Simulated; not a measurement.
# SrFe2As2: energy and stress against strain, part 2 of 2

Aim: for SrFe2As2, see how energy and stress answer to the strain pattern (0, 1, 0, 0, 0, 0).

DFT PBE, scalar-relativistic, plane waves, PAW. The steps go on from the part before.

**5. Point ε = 0.0750**

File input.yaml:

```yaml
crystal:
  lattice:
    - [-1.9813116203, 2.1299099918, 5.8085208783]
    - [1.9813116203, -2.1299099918, 5.8085208783]
    - [1.9813116203, 2.1299099918, -5.8085208783]
  atoms:
    - { symbol: Sr, position: [0.0, 0.0, 0.0] }
    - { symbol: Fe, position: [0.25, 0.75, 0.5] }
    - { symbol: Fe, position: [0.75, 0.25, 0.5] }
    - { symbol: As, position: [0.3528285585, 0.3528285585, 0.0] }
    - { symbol: As, position: [0.6471714415, 0.6471714415, 0.0] }
basis:
  ecutwfc: 420
kpoints:
  mp_grid: { grid: [18, 18, 18] }
hamiltonian:
  xc: pbe
scf:
  occupations: { method: gaussian, width: 0.15 }
output:
  forces: true
  stress: true
  eigenvalues: true
```

What it wrote:

```text
Warning: RAYON_NUM_THREADS=1 ignored (pool sized by the plan → 1); use --threads N
basis.fft_grid_basis auto: the FFT boxes are laid along the combinations [[1, 0, 1], [0, 1, 1], [0, 0, 1]] of the cell's own vectors, 4.260, 3.963 and 6.496 Å long. The dense box has 30×27×45 points. Along the cell's own vectors, as sized, it would have 45×45×45, 2.50 times as many. Of the 8 symmetry operations that the crystal satisfies within crystal.symmetry.tolerance (time reversal apart; of a slab, those that keep its plane) the dense box along the cell's own vectors carries 8, and the one as laid loses 6 of those. basis.fft_grid_basis: typed keeps the cell's own vectors: state it where this run's energies or levels are differenced outside the engine with another run's, or held beside a run that keeps those vectors.
Engine: dft, x86_64-unknown-linux-gnu
Pseudopotentials: kind: paw
Pseudopotential: Sr, paw, valence charge 10, recommended cutoff 420 eV (normal), Sr.paw
Pseudopotential: Fe, paw, valence charge 16, recommended cutoff 420 eV (normal), Fe.paw
Pseudopotential: As, paw, valence charge 15, recommended cutoff 420 eV (normal), As.paw
Functional definition: PBE
  parameter kappa = 0.804
  parameter beta = 0.06672455060314922
  exchange = pbe_x(kappa = kappa, mu = beta*pi^2/3)
  correlation = pbe_c(beta = beta)
Crystal: 5 atoms, lattice volume = 98.048 Å³
Basis set: ecut = 420 eV, 1927 PW (Γ), FFT grids on a1+a3, a2+a3, a3, exchange–correlation on 60×54×90 points (8 copies of the dense FFT grid, shifted against one another)
Bands: 44, of which v1, the nominal top of the filled ones, is band 36 counted from 1 (35 counted from 0)
Symmetry: 8 space group operations
Space group: Immm (ITA 71), of the structure as read, at distance tolerance 4.6e-5 Å
k-points: 865 of 5832
Non-local potential: Sr, projectors of the file, l = 0: 3, l = 1: 2, l = 2: 2
Non-local potential: Fe, projectors of the file, l = 0: 3, l = 1: 2, l = 2: 3, l = 3: 1
Non-local potential: As, projectors of the file, l = 0: 2, l = 1: 2, l = 2: 3, l = 3: 1
PAW form: soft (Blöchl's): semilocal exchange-correlation on the pseudo side does not see the compensation charge
PAW one-centre angular grid: Sr, 110 points (default); XC on 64 Gauss nodes
PAW one-centre angular grid: Fe, 590 points (default); XC on 64 Gauss nodes
PAW one-centre angular grid: As, 590 points (default); XC on 64 Gauss nodes
Initial density: superposition of atomic densities (neutral atoms: chi_scale 0, normalization atom), corrected by the library's trained network
Initial wavefunctions: pseudopotential atomic-orbital guess
Functional: x = pbe(κ = 0.804, μ = 0.2195149727645171), c = pbe(β = 0.06672455060314922)
SCF iter   1: F=—  HF=-22219.843981 eV  |F-HF|=—  |Δ(HF+E_count)|=         —  Δρ=5.85e-3  dr2=5.27e-2  ethr=1.77e-3  ⟨swp⟩=7.2  Hψ=158486  notcnv=0
preconditioner: auto → Kerker (q_TF=auto, 2.591 Å⁻¹)  [metal: Δε(μ)=0.001 eV  Ē_g=8.442 eV  σ=0.150 eV  W_gap=0.00  n_scr=32 (ndim 8)  ℏωp=21.9 eV  f_vac=0.004  D(μ)=2.97/eV (n_scr^D=24)]
SCF iter   2: F=—  HF=-22219.849419 eV  |F-HF|=—  |Δ(HF+E_count)|=   5.44e-3  Δρ=1.57e-3  dr2=1.53e-3  ethr=7.32e-5  ⟨swp⟩=1.8  Hψ=47841  notcnv=0  defer=4
SCF iter   3: F=—  HF=-22219.849405 eV  |F-HF|=—  |Δ(HF+E_count)|=   1.39e-5  Δρ=7.07e-4  dr2=5.80e-4  ethr=2.12e-6  ⟨swp⟩=2.0  Hψ=47696  notcnv=0  defer=4
SCF iter   4: F=—  HF=-22219.849372 eV  |F-HF|=—  |Δ(HF+E_count)|=   3.36e-5  Δρ=2.24e-4  dr2=8.51e-5  ethr=8.06e-7  ⟨swp⟩=2.0  Hψ=45082  notcnv=0  defer=4
SCF iter   5: F=—  HF=-22219.849381 eV  |F-HF|=—  |Δ(HF+E_count)|=   9.76e-6  Δρ=1.11e-4  dr2=1.43e-5  ethr=1.18e-7  ⟨swp⟩=2.5  Hψ=47023  notcnv=0  defer=4
SCF iter   6: F=—  HF=-22219.849380 eV  |F-HF|=—  |Δ(HF+E_count)|=   9.42e-7  Δρ=4.44e-5  dr2=3.92e-6  ethr=1.99e-8  ⟨swp⟩=2.1  Hψ=59822  notcnv=0  defer=4
SCF iter   7: F=—  HF=-22219.849380 eV  |F-HF|=—  |Δ(HF+E_count)|=   3.57e-7  Δρ=1.79e-5  dr2=7.30e-7  ethr=5.44e-9  ⟨swp⟩=2.2  Hψ=48529  notcnv=0  defer=4
SCF iter   8: F=—  HF=-22219.849380 eV  |F-HF|=—  |Δ(HF+E_count)|=   1.18e-7  Δρ=8.60e-6  dr2=1.98e-7  ethr=1.01e-9  ⟨swp⟩=2.0  Hψ=52976  notcnv=0  defer=4
SCF iter   9: F=-22219.849380 eV  HF=-22219.849380 eV  |F-HF|=1.85e-9  |Δ(HF+E_count)|=   4.42e-8  Δρ=2.53e-6  dr2=7.88e-9  ethr=1.39e-10  ⟨swp⟩=9.4  Hψ=155108  notcnv=0
SCF 1 converged in 9 iterations: F = -22219.849380 eV  dr2 = 7.88e-9
SCF converged after 9 iterations
Free energy (F): -22219.849380 eV
Harris-Foulkes:  -22219.849380 eV  (|F-HF|=1.85e-9)
Internal energy: -22219.815269 eV  (E = F + TS)
E sigma→0 (E₀):  -22219.832324 eV
Entropy (-TS):   -0.034111 eV (-6.822 meV/atom)
Fermi energy:    11.964919 eV
--- Per-component energies (eV) ---
  E_band       = -1100.285209
  E_kinetic    = 1158.450868
  E_local      = -11080.629257  (includes V_loc(G=0)·N_el)
  E_nonlocal   = -700.914482
  E_hartree    = 5163.611979
  E_xc         = -567.692330
  E_vxc        = -624.608272  (∫ρ·V_xc dr)
  E_paw        = -9100.389980  (= ΣΔE_a)
  E_vpaw       = -179.808775  (= ΣTr[D̂ρ^β])
  E_aug_tail   = 0.001715  (compensation charges beyond the density's cutoff)
  E_ewald      = -7092.253783
  E_smearing   = -0.034111  (= −TS)
  E_closure    = 0.000000  (closes the sum)
  Σ components = -22219.849380   (vs F -22219.849380, Δ=0.00e0)
--- Forces (eV/Å), atoms counted from 1 ---
  atom   1  Sr     0.00000000     0.00000000     0.00000000
  atom   2  Fe     0.00000000    -0.00000000    -0.40410770
  atom   3  Fe     0.00000000     0.00000000     0.40410770
  atom   4  As     0.00000000    -0.00000000    -0.44337810
  atom   5  As     0.00000000     0.00000000     0.44337810
  max |Σ_I F_I| component: 5.55e-17 eV/Å
--- Stress (GPa, compression-positive) ---
       -2.760259       0.000000       0.000000
        0.000000     -12.766144      -0.000000
        0.000000      -0.000000      -4.109696
  P = ⅓ Tr σ = -6.5454 GPa (-65.454 kbar)
--- Band table (eV; the first three rows and the last of 865) ---
  k-point 0: bands = ["-74.5026", "-74.4946", "-40.7332", "-40.6894", "-40.6753", "-40.6232", "-40.4560", "-40.4458", "-23.6849", "-23.5527", "-23.5526", "-23.5483", "-23.5459", "-23.5433", "-23.5431", "-23.5271", "-23.5262", "-23.5187", "-23.5168", "-5.7019", "-5.6801", "-5.6593", "-0.4005", "1.4091", "6.8119", "8.6899", "8.7621", "8.8468", "8.9628", "9.3170", "9.8876", "11.3581", "11.4460", "11.6870", "11.8001", "12.0291", "12.3648", "12.8130", "14.0443", "14.2749", "14.4240", "15.4352", "16.0263", "16.7217"]
  k-point 1: bands = ["-74.5025", "-74.4947", "-40.7326", "-40.6901", "-40.6745", "-40.6240", "-40.4559", "-40.4459", "-23.6844", "-23.5527", "-23.5526", "-23.5483", "-23.5459", "-23.5433", "-23.5431", "-23.5271", "-23.5262", "-23.5187", "-23.5169", "-5.7062", "-5.6779", "-5.6674", "-0.3594", "1.4042", "6.8589", "8.6866", "8.7015", "8.8205", "8.9179", "9.2763", "9.9161", "11.3471", "11.4549", "11.6570", "11.7708", "11.9508", "12.4182", "12.7623", "13.8021", "14.2902", "14.7856", "15.3650", "16.0678", "16.8156"]
  k-point 2: bands = ["-74.5021", "-74.4950", "-40.7310", "-40.6923", "-40.6721", "-40.6261", "-40.4554", "-40.4463", "-23.6832", "-23.5527", "-23.5525", "-23.5483", "-23.5458", "-23.5433", "-23.5432", "-23.5269", "-23.5261", "-23.5185", "-23.5170", "-5.7185", "-5.6898", "-5.6716", "-0.2409", "1.3914", "6.9849", "8.4418", "8.6572", "8.7851", "8.8170", "9.2594", "9.9848", "11.3218", "11.4677", "11.5776", "11.6905", "11.7894", "12.5020", "12.6521", "13.4129", "14.6263", "15.1546", "15.1747", "16.1178", "16.8648"]
  k-point 864: bands = ["-74.5026", "-74.4946", "-40.7332", "-40.6894", "-40.6753", "-40.6232", "-40.4560", "-40.4458", "-23.6849", "-23.5538", "-23.5515", "-23.5489", "-23.5451", "-23.5441", "-23.5422", "-23.5280", "-23.5254", "-23.5186", "-23.5169", "-5.7021", "-5.7020", "-5.6592", "0.0582", "0.7884", "7.3669", "8.6707", "8.7208", "8.8341", "8.9777", "9.2637", "9.8944", "10.9282", "11.6980", "11.8932", "12.1410", "12.1963", "12.3648", "12.4383", "13.5720", "14.3212", "14.7634", "14.7801", "16.6724", "16.8648"]
```

Wall time 2.8 min (1 thread of an x86-64 CPU, shared host); peak memory 2.3 GiB.

**6. At ε = -0.0500**

input.yaml: that of step 5 with these lines changed.

```diff
@@ -2,5 +2,5 @@
   lattice:
-    - [-1.9813116203, 2.1299099918, 5.8085208783]
-    - [1.9813116203, -2.1299099918, 5.8085208783]
-    - [1.9813116203, 2.1299099918, -5.8085208783]
+    - [-1.9813116203, 1.8822460393, 5.8085208783]
+    - [1.9813116203, -1.8822460393, 5.8085208783]
+    - [1.9813116203, 1.8822460393, -5.8085208783]
   atoms:
```

What it wrote:

```text
[... 38 lines left out ...]
SCF 1 converged in 9 iterations: F = -22219.969795 eV  dr2 = 7.30e-9
SCF converged after 9 iterations
Free energy (F): -22219.969795 eV
Harris-Foulkes:  -22219.969795 eV  (|F-HF|=9.82e-11)
Internal energy: -22219.937108 eV  (E = F + TS)
E sigma→0 (E₀):  -22219.953452 eV
Entropy (-TS):   -0.032686 eV (-6.537 meV/atom)
Fermi energy:    13.898643 eV
--- Per-component energies (eV) ---
  E_band       = -967.748168
  E_kinetic    = 1173.438873
  E_local      = -10884.824416  (includes V_loc(G=0)·N_el)
  E_nonlocal   = -703.884903
  E_hartree    = 5129.123242
  E_xc         = -573.742102
  E_vxc        = -632.779362  (∫ρ·V_xc dr)
  E_paw        = -9099.485513  (= ΣΔE_a)
  E_vpaw       = -177.950890  (= ΣTr[D̂ρ^β])
  E_aug_tail   = 0.001766  (compensation charges beyond the density's cutoff)
  E_ewald      = -7260.564056
  E_smearing   = -0.032686  (= −TS)
  E_closure    = -0.000000  (closes the sum)
  Σ components = -22219.969795   (vs F -22219.969795, Δ=0.00e0)
--- Forces (eV/Å), atoms counted from 1 ---
  atom   1  Sr     0.00000000     0.00000000    -0.00000000
  atom   2  Fe     0.00000000     0.00000000     0.61744069
  atom   3  Fe     0.00000000    -0.00000000    -0.61744069
  atom   4  As     0.00000000     0.00000000     0.65665194
  atom   5  As     0.00000000    -0.00000000    -0.65665194
  max |Σ_I F_I| component: 2.22e-16 eV/Å
--- Stress (GPa, compression-positive) ---
        2.826461       0.000000       0.000000
        0.000000      13.166292       0.000000
        0.000000       0.000000       5.333361
  P = ⅓ Tr σ = 7.1087 GPa (71.087 kbar)
--- Band table (eV; the first three rows and the last of 865) ---
  k-point 0: bands = ["-72.6070", "-72.5874", "-38.8479", "-38.7973", "-38.7565", "-38.6938", "-38.6182", "-38.5958", "-21.6064", "-21.6061", "-21.6040", "-21.6035", "-21.5983", "-21.5968", "-21.5891", "-21.5876", "-21.5749", "-21.5721", "-21.5231", "-3.6021", "-3.5477", "-3.4923", "0.9286", "3.0151", "8.1319", "10.0304", "10.2763", "10.3863", "10.8808", "11.1856", "11.3916", "13.1208", "13.1584", "13.7866", "13.7898", "14.0102", "14.6045", "14.6166", "16.5533", "16.8900", "17.0009", "17.7077", "18.6687", "18.9485"]
  k-point 1: bands = ["-72.6067", "-72.5877", "-38.8467", "-38.7957", "-38.7580", "-38.6954", "-38.6178", "-38.5961", "-21.6070", "-21.6062", "-21.6045", "-21.6037", "-21.5982", "-21.5966", "-21.5890", "-21.5876", "-21.5749", "-21.5721", "-21.5210", "-3.5972", "-3.5575", "-3.5066", "0.9829", "3.0090", "8.1948", "10.0552", "10.2043", "10.3604", "10.8062", "11.1382", "11.4272", "13.1358", "13.1523", "13.7460", "13.7467", "13.9287", "14.5947", "14.6497", "16.2331", "16.8255", "17.4117", "17.6349", "18.6505", "18.9981"]
  k-point 2: bands = ["-72.6059", "-72.5885", "-38.8438", "-38.7905", "-38.7630", "-38.6993", "-38.6167", "-38.5970", "-21.6092", "-21.6064", "-21.6051", "-21.6040", "-21.5979", "-21.5963", "-21.5888", "-21.5875", "-21.5751", "-21.5723", "-21.5151", "-3.5864", "-3.5833", "-3.5440", "1.1385", "2.9940", "8.3682", "9.9519", "10.1276", "10.3701", "10.5038", "11.1160", "11.5141", "13.1336", "13.1658", "13.6217", "13.6381", "13.7423", "14.5415", "14.7346", "15.6962", "17.1145", "17.4028", "17.7101", "18.6769", "19.1124"]
  k-point 864: bands = ["-72.6070", "-72.5874", "-38.8479", "-38.7973", "-38.7565", "-38.6938", "-38.6182", "-38.5958", "-21.6073", "-21.6052", "-21.6047", "-21.6029", "-21.5998", "-21.5946", "-21.5910", "-21.5866", "-21.5748", "-21.5722", "-21.5226", "-3.6449", "-3.5475", "-3.4920", "1.4631", "2.3130", "8.7400", "9.9972", "10.1720", "10.3183", "10.9706", "11.1981", "11.3962", "12.7071", "13.5321", "13.8002", "13.9267", "14.2198", "14.5222", "14.6045", "15.5348", "16.5785", "16.9965", "17.5828", "19.0972", "19.2153"]
```

It took 2.5 min on 1 thread of an x86-64 CPU, shared host; peak memory 2.1 GiB.

**7. Point ε = 0.0250**

input.yaml: that of step 6 with these lines changed.

```diff
@@ -2,5 +2,5 @@
   lattice:
-    - [-1.9813116203, 1.8822460393, 5.8085208783]
-    - [1.9813116203, -1.8822460393, 5.8085208783]
-    - [1.9813116203, 1.8822460393, -5.8085208783]
+    - [-1.9813116203, 2.0308444108, 5.8085208783]
+    - [1.9813116203, -2.0308444108, 5.8085208783]
+    - [1.9813116203, 2.0308444108, -5.8085208783]
   atoms:
```

What it wrote:

```text
Warning: RAYON_NUM_THREADS=1 ignored (pool sized by the plan → 1); use --threads N
basis.fft_grid_basis auto: the FFT boxes are laid along the combinations [[1, 0, 1], [0, 1, 1], [0, 0, 1]] of the cell's own vectors, 4.062, 3.963 and 6.464 Å long. The dense box has 30×27×45 points. Along the cell's own vectors, as sized, it would have 45×45×45, 2.50 times as many. Of the 8 symmetry operations that the crystal satisfies within crystal.symmetry.tolerance (time reversal apart; of a slab, those that keep its plane) the dense box along the cell's own vectors carries 8, and the one as laid loses 6 of those. basis.fft_grid_basis: typed keeps the cell's own vectors: state it where this run's energies or levels are differenced outside the engine with another run's, or held beside a run that keeps those vectors.
[... 10 set-up lines as earlier in the session ...]
Crystal: 5 atoms, lattice volume = 93.488 Å³
Basis set: ecut = 420 eV, 1835 PW (Γ), FFT grids on a1+a3, a2+a3, a3, exchange–correlation on 60×54×90 points (8 copies of the dense FFT grid, shifted against one another)
Bands: 44, of which v1, the nominal top of the filled ones, is band 36 counted from 1 (35 counted from 0)
[... 1 set-up line as earlier in the session ...]
Space group: Immm (ITA 71), of the structure as read, at distance tolerance 4.5e-5 Å
k-points: 865 of 5832
[... 10 set-up lines as earlier in the session ...]
SCF iter   1: F=—  HF=-22220.105954 eV  |F-HF|=—  |Δ(HF+E_count)|=         —  Δρ=5.39e-3  dr2=4.63e-2  ethr=1.77e-3  ⟨swp⟩=7.4  Hψ=159915  notcnv=0
preconditioner: auto → Kerker (q_TF=auto, 2.612 Å⁻¹)  [metal: Δε(μ)=0.004 eV  Ē_g=8.638 eV  σ=0.150 eV  W_gap=0.02  n_scr=32 (ndim 8)  ℏωp=22.4 eV  f_vac=0.002  D(μ)=2.92/eV (n_scr^D=24)]
SCF iter   2: F=—  HF=-22220.110879 eV  |F-HF|=—  |Δ(HF+E_count)|=   4.92e-3  Δρ=1.62e-3  dr2=1.69e-3  ethr=6.44e-5  ⟨swp⟩=1.9  Hψ=49113  notcnv=0  defer=5
SCF iter   3: F=—  HF=-22220.110755 eV  |F-HF|=—  |Δ(HF+E_count)|=   1.24e-4  Δρ=7.01e-4  dr2=6.60e-4  ethr=2.35e-6  ⟨swp⟩=2.0  Hψ=46841  notcnv=0  defer=5
SCF iter   4: F=—  HF=-22220.110694 eV  |F-HF|=—  |Δ(HF+E_count)|=   6.09e-5  Δρ=2.41e-4  dr2=1.20e-4  ethr=9.17e-7  ⟨swp⟩=2.0  Hψ=42664  notcnv=0  defer=5
SCF iter   5: F=—  HF=-22220.110685 eV  |F-HF|=—  |Δ(HF+E_count)|=   8.36e-6  Δρ=1.35e-4  dr2=2.69e-5  ethr=1.67e-7  ⟨swp⟩=2.0  Hψ=40988  notcnv=0  defer=5
SCF iter   6: F=—  HF=-22220.110698 eV  |F-HF|=—  |Δ(HF+E_count)|=   1.29e-5  Δρ=5.61e-5  dr2=6.99e-6  ethr=3.74e-8  ⟨swp⟩=1.7  Hψ=46596  notcnv=0  defer=5
SCF iter   7: F=—  HF=-22220.110698 eV  |F-HF|=—  |Δ(HF+E_count)|=   6.69e-7  Δρ=2.26e-5  dr2=1.20e-6  ethr=9.71e-9  ⟨swp⟩=2.3  Hψ=58927  notcnv=0  defer=5
SCF iter   8: F=—  HF=-22220.110698 eV  |F-HF|=—  |Δ(HF+E_count)|=   2.23e-7  Δρ=1.08e-5  dr2=3.16e-7  ethr=1.67e-9  ⟨swp⟩=2.0  Hψ=54668  notcnv=0  defer=5
SCF iter   9: F=-22220.110697 eV  HF=-22220.110697 eV  |F-HF|=7.60e-10  |Δ(HF+E_count)|=   7.33e-8  Δρ=2.92e-6  dr2=8.23e-9  ethr=1.39e-10  ⟨swp⟩=9.9  Hψ=160655  notcnv=0
SCF 1 converged in 9 iterations: F = -22220.110697 eV  dr2 = 8.23e-9
SCF converged after 9 iterations
Free energy (F): -22220.110697 eV
Harris-Foulkes:  -22220.110697 eV  (|F-HF|=7.60e-10)
Internal energy: -22220.077091 eV  (E = F + TS)
E sigma→0 (E₀):  -22220.093894 eV
Entropy (-TS):   -0.033606 eV (-6.721 meV/atom)
Fermi energy:    12.674862 eV
--- Per-component energies (eV) ---
  E_band       = -1050.979912
  E_kinetic    = 1163.570603
  E_local      = -10995.121306  (includes V_loc(G=0)·N_el)
  E_nonlocal   = -702.199820
  E_hartree    = 5144.640188
  E_xc         = -569.875772
  E_vxc        = -627.569559  (∫ρ·V_xc dr)
  E_paw        = -9099.948968  (= ΣΔE_a)
  E_vpaw       = -178.942732  (= ΣTr[D̂ρ^β])
  E_aug_tail   = 0.001688  (compensation charges beyond the density's cutoff)
  E_ewald      = -7161.143704
  E_smearing   = -0.033606  (= −TS)
  E_closure    = -0.000000  (closes the sum)
  Σ components = -22220.110697   (vs F -22220.110697, Δ=0.00e0)
--- Forces (eV/Å), atoms counted from 1 ---
  atom   1  Sr     0.00000000     0.00000000     0.00000000
  atom   2  Fe     0.00000000     0.00000000    -0.19093940
  atom   3  Fe     0.00000000     0.00000000     0.19093940
  atom   4  As     0.00000000     0.00000000    -0.19099527
  atom   5  As     0.00000000     0.00000000     0.19099527
  max |Σ_I F_I| component: 5.55e-17 eV/Å
--- Stress (GPa, compression-positive) ---
       -1.045626       0.000000       0.000000
        0.000000      -5.073373       0.000000
        0.000000       0.000000      -1.689090
  P = ⅓ Tr σ = -2.6027 GPa (-26.027 kbar)
--- Band table (eV; the first three rows and the last of 865) ---
  k-point 0: bands = ["-73.8004", "-73.7889", "-40.0160", "-39.9944", "-39.9540", "-39.9286", "-39.7726", "-39.7585", "-22.8649", "-22.8283", "-22.8282", "-22.8258", "-22.8256", "-22.8224", "-22.8195", "-22.8107", "-22.8083", "-22.7967", "-22.7945", "-4.8871", "-4.8759", "-4.8576", "0.0924", "2.0132", "7.2984", "9.1975", "9.3521", "9.3893", "9.7826", "9.9150", "10.4346", "12.0291", "12.0926", "12.4942", "12.5755", "12.6611", "13.2029", "13.5331", "15.0722", "15.2135", "15.2292", "16.4631", "17.0903", "17.4462"]
  k-point 1: bands = ["-73.8003", "-73.7890", "-40.0152", "-39.9934", "-39.9550", "-39.9296", "-39.7723", "-39.7587", "-22.8651", "-22.8283", "-22.8279", "-22.8257", "-22.8254", "-22.8224", "-22.8195", "-22.8106", "-22.8083", "-22.7966", "-22.7945", "-4.8841", "-4.8831", "-4.8661", "0.1381", "2.0075", "7.3512", "9.2172", "9.2625", "9.3780", "9.7010", "9.8913", "10.4666", "12.0195", "12.1024", "12.4584", "12.5334", "12.6028", "13.2465", "13.4849", "14.6788", "15.2707", "15.6845", "16.3453", "17.1277", "17.5881"]
  k-point 2: bands = ["-73.7997", "-73.7895", "-40.0135", "-39.9898", "-39.9586", "-39.9317", "-39.7717", "-39.7592", "-22.8655", "-22.8284", "-22.8275", "-22.8258", "-22.8240", "-22.8221", "-22.8194", "-22.8103", "-22.8083", "-22.7964", "-22.7946", "-4.9052", "-4.8877", "-4.8756", "0.2695", "1.9931", "7.4943", "9.0038", "9.2730", "9.3892", "9.3937", "9.9199", "10.5440", "11.9969", "12.1178", "12.3632", "12.4207", "12.4637", "13.3282", "13.3784", "14.2328", "15.6215", "16.0552", "16.0749", "17.1533", "17.6917"]
  k-point 864: bands = ["-73.8004", "-73.7889", "-40.0160", "-39.9944", "-39.9540", "-39.9286", "-39.7726", "-39.7585", "-22.8651", "-22.8294", "-22.8271", "-22.8267", "-22.8246", "-22.8225", "-22.8189", "-22.8111", "-22.8081", "-22.7966", "-22.7946", "-4.9157", "-4.8758", "-4.8575", "0.5758", "1.3619", "7.8859", "9.1693", "9.2954", "9.3456", "9.8024", "9.9059", "10.4406", "11.6029", "12.5028", "12.6617", "12.7078", "12.8228", "13.2029", "13.2262", "14.3518", "15.2942", "15.4677", "15.7819", "17.5490", "17.9350"]
```

It took 2.6 min on 1 thread of an x86-64 CPU, shared host; peak memory 2.2 GiB.

**8. The scan collected**

All points in order; energies are free energies above the reference cell:

```tsv
ε	ΔE (meV/atom)	stress on the pattern (GPa)	pressure (GPa)
-0.1000	158.7	-30.94	17.1
-0.0500	35.6	-13.17	7.1
0.0000	0.0	-0.03	0.1
0.0250	7.4	5.07	-2.6
0.0750	59.7	12.77	-6.5
```

**9. Summary of results**

What follows sums up all 2 parts.

| quantity | value |
| --- | --- |
| slope of the stress at ε = 0, from the points at -0.0500, 0 and 0.0250 | 224 GPa |

What this shows: From the stress slope, C22 is about 224 GPa with the ions clamped; letting the atoms relax could not make it stiffer. The step is wide, so higher orders mix in. The undisturbed cell stays the lowest of the sampled points. Spin polarisation is off in the runs that give these values; a magnetic solution could lie lower.
